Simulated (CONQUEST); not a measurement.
**CuBiSeO in CONQUEST: convergence with supercell**

Input of the first run (supercell 1 boxes an edge, Gamma point alone); the others differ in this setting and in those tied to it:

Contents of Conquest_input:

```
IO.Title CuBiSeO
IO.Coordinates coords.dat
IO.FractionalAtomicCoords T
IO.Iprint 2
IO.Iprint_init 1
General.NumberOfSpecies 4
General.PseudopotentialType hamann
AtomMove.TypeOfRun static
AtomMove.FullStress T
Grid.GridCutoff 150
DM.SolutionMethod diagon
Diag.MPMesh T
Diag.GammaCentred T
Diag.MPMeshX 1
Diag.MPMeshY 1
Diag.MPMeshZ 1
Diag.kT 0.00183747
minE.SCTolerance 1e-6
SC.MaxIters 100
IO.AtomChargeOutput T
%block ChemicalSpeciesLabel
1 208.980 Bi
2 78.960 Se
3 63.550 Cu
4 16.000 O
%endblock
```

File coords.dat:

```
    7.4638758409     0.0000000000     0.0000000000
    0.0000000000     7.4638758409     0.0000000000
    0.0000000000     0.0000000000    17.1351010837
8
  0.0000000000   0.5000000000   0.8601790000 1 T T T
  0.5000000000   0.0000000000   0.1398210000 1 T T T
  0.5000000000   0.0000000000   0.6728240000 2 T T T
  0.0000000000   0.5000000000   0.3271760000 2 T T T
  0.5000000000   0.5000000000   0.5000000000 3 T T T
  0.0000000000   0.0000000000   0.5000000000 3 T T T
  0.0000000000   0.0000000000   0.0000000000 4 T T T
  0.5000000000   0.5000000000   0.0000000000 4 T T T
```

Potentials or basis: PseudoDojo NC PBE, SZ, grid cutoff 150 Ha.

Launch:

```bash
$ OMP_NUM_THREADS=1 Conquest
```

The cell is a database's computed one.

Hardware: 1 thread of AMD EPYC 7B13 (Zen 3), with other jobs on the host.

The values tried are 1 boxes an edge, Gamma point alone, 2 boxes an edge, Gamma point alone, 3 boxes an edge, Gamma point alone, loosest first. From which on does the gap on the mesh stay within 0.01 eV of the tightest run that finished?

From 2 boxes an edge, Gamma point alone on.

```csv
supercell,"energy less the tightest run, at zero smearing (meV/atom)",pressure (GPa),gap on the mesh (eV),SCF cycles,CPU time (s),peak memory (GiB)
"1 boxes an edge, Gamma point alone",1633.16,29.85,0.874,16,44,0.85
"2 boxes an edge, Gamma point alone",113.85,15.55,0.064,18,360,6.5
"3 boxes an edge, Gamma point alone",0.00,14.79,0.056,13,1100,18
```

Not settled before the last step: the energy (to 1 meV/atom), the pressure (to 0.1 GPa). The tightest run that finished is the yardstick and may itself not be fully converged.

Caveat, for the tightest run too: the k mesh is coarse (spacing up to 0.53 Å⁻¹), so the values aren't converged; the atomic basis is small; spin-orbit coupling is left out, which as a rule narrows the gap of such compounds by several tenths of an eV; an odd mesh through Γ misses points on the zone boundary, where band edges often lie; the basis of atomic orbitals isn't converged, which shifts pressures, moduli and gaps.

